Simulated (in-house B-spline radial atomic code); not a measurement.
# Cr⁵⁺: one electron outside a closed core

Question: which levels, fine-structure intervals and matrix elements has Cr⁵⁺, treated as one electron over a closed core?

Method: frozen-core Dirac-Hartree-Fock, second-order and screened correlation potential (Brueckner orbitals), static RPA core polarisation, Breit and QED for the lowest s, p, d states, no-pair Dirac-Coulomb. Code: an in-house B-spline radial atomic code, version 1.

**What was measured.**

From NIST Atomic Spectra Database, ionization energies: ionisation energy of Cr⁵⁺ 90.6349 eV.

How close the calculation comes is told below.

**1. The system**

| Property | Result |
| --- | --- |
| element | chromium (Z = 24) |
| charge | +5 |
| core | [Ne] 3s2 3p6 |
| nucleus | mass number 52, rms radius 3.645 fm |

**2. The run, and its states**

Input settings, with the grid that the program derived:

```ini
basis_form = 2
Z = 24
core_configuration = [Ne] 3s2 3p6
rms_radius = 3.6452
mass_number = 52
speed_of_light = 137.035999084
box_radius = 35.2
lmax = 6
intervals = 67
virtual_cutoff = 1152.0
```

The run is started by

```
> python run_mb.py task.json out
```

task.json holds these settings.

Results of the run (chosen fields of its result record, rounded):

```text
{
  "status": "converged",
  "warnings": ["a state reaches the box edge"],
  "core_hf_energy [hartree]": -1040.36499474,
  "lowest_core_excitation [hartree]": 1.53991,
  "core_polarisability [au]": 0.811446,
  "core_quadrupole_polarisability [au]": 0.688547,
  "states": [
    {"name": "4s1/2", "dhf": -2.255315, "second_order": -0.04346965, "tail": -0.0003216, "brueckner2": -2.29954, "screened": -2.292875, "overlap": 0.9998, "breit": 0.00034422, "qed": 0.00029343, "r": 2.02788, "edge": 2.4e-14},
    {"name": "4p1/2", "dhf": -1.944616, "second_order": -0.03775322, "tail": -0.0002996, "brueckner2": -1.983118, "screened": -1.978034, "overlap": 0.9997, "breit": 0.00053111, "qed": -3.8845e-05, "r": 2.19724, "edge": 3.5e-14},
    {"name": "3d3/2", "dhf": -3.252059, "second_order": -0.0915684, "tail": -0.002776, "brueckner2": -3.344613, "screened": -3.336694, "overlap": 0.9999, "breit": -0.00015404, "qed": -0.0001626, "r": 0.950466, "edge": 7.1e-16},
    {"name": "3d5/2", "dhf": -3.247713, "second_order": -0.0911107, "tail": -0.002771, "brueckner2": -3.339812, "screened": -3.331931, "overlap": 0.9999, "breit": -0.00064404, "qed": -0.00014374, "r": 0.952283, "edge": 7.1e-16}
  ]
}
```

Run time: 57 s. Hardware: 1 thread, shared host.

Fields of a state (hartree, bohr): dhf, the second-order shift, its tail beyond lmax, Brueckner energies at second order and screened, overlap with the DHF orbital, Breit and QED shifts, mean radii, and edge, the weight near the box wall.

32 further states of the record are not shown: above the first core excitation the self-energy has poles, and states at the box wall or far from their DHF orbital are unsound.

**3. Removal energies by rung**

Removal energies in eV; the shifts add to the DHF value.

```
state     DHF  Brueckner, 2nd order  screened  Breit + QED   final  quantum defect
3d3/2  88.493                 2.594     2.379        0.009  90.880           0.678
3d5/2  88.375                 2.582     2.367        0.021  90.763           0.677
4s1/2  61.370                 1.212     1.031       -0.017  62.384           1.198
4p1/2  52.916                 1.056     0.918       -0.013  53.820           0.983
```

Doublet splittings in cm⁻¹:

```csv
doublet,DHF,"final (correlation, and Breit and QED where computed)"
3d,953.8,943.1
```

**4. Matrix elements and lines**

From the result record:

```text
{
  "matrix_elements": [
    [1, "4p1/2", "4s1/2", 1.7245, 1.5681, 1.5447],
    [1, "3d3/2", "4p1/2", 0.59678, 0.57808, 0.56178],
    [2, "3d3/2", "4s1/2", 1.1206, 1.1121, 1.0677],
    [2, "3d3/2", "3d5/2", 0.65606, 0.60678, 0.58696],
    [2, "3d5/2", "4s1/2", -1.3786, -1.369, -1.3144]
  ]
}
```

Each row: multipole K, the two states, and the reduced element at DHF, with RPA, and with Brueckner orbitals and RPA (atomic units); rows between the states shown.

Electric-dipole lines from the final energies and elements:

```csv
upper,lower,wavelength (nm),rate (1/s),oscillator strength
4p1/2,3d3/2,33.455,8.54e+09,0.0716
4p1/2,4s1/2,144.78,7.97e+08,0.250
```

**5. Hyperfine constants and polarisabilities**

From the fields A (MHz per unit nuclear g-factor, uniformly magnetised nucleus), B (MHz per barn) and alpha0 of the same record:

```
state  A, DHF  A, RPA  A, Brueckner + RPA  B, final  α0 (bohr³)
3d3/2   732.3   759.9               788.2       451      0.9396
3d5/2   311.6   255.3               270.1       637      0.9346
4s1/2    8908   10151               10651         -       8.341
4p1/2    2229    2556                2680         -       2.597
```

**6. Summary of results**

```
                                                                                   quantity                                                          value
                                                   lowest one-electron state over this core                                                          3d3/2
                                                                         its removal energy                                      90.880 eV (DHF 88.493 eV)
                                                                    next one-electron state                                             3d5/2 at 0.1169 eV
strongest of the lines computed from the lowest state (states outside the list are missing)                                    4p1/2, 33.45 nm, f = 0.0716
                                                         polarisability of the lowest state                                                   0.9396 bohr³
                                                                        core polarisability                                                   0.8114 bohr³
                                                                 measured ionisation energy  90.635 eV (NIST Atomic Spectra Database, ionization energies)
```

Correlation with the core adds 2.7 % to the binding of 3d3/2, and the screened shift differs from the second-order Brueckner one by -8.6 %. The quantum defects of the lowest states are s 1.20, p 0.98, d 0.68: they fall with l, as the electron reaches less into the core. Core polarisation and Brueckner orbitals change the element of the strongest line by -5.9 %. The measured ionisation energy, 90.635 eV, is missed by +0.27 % at the final rung.
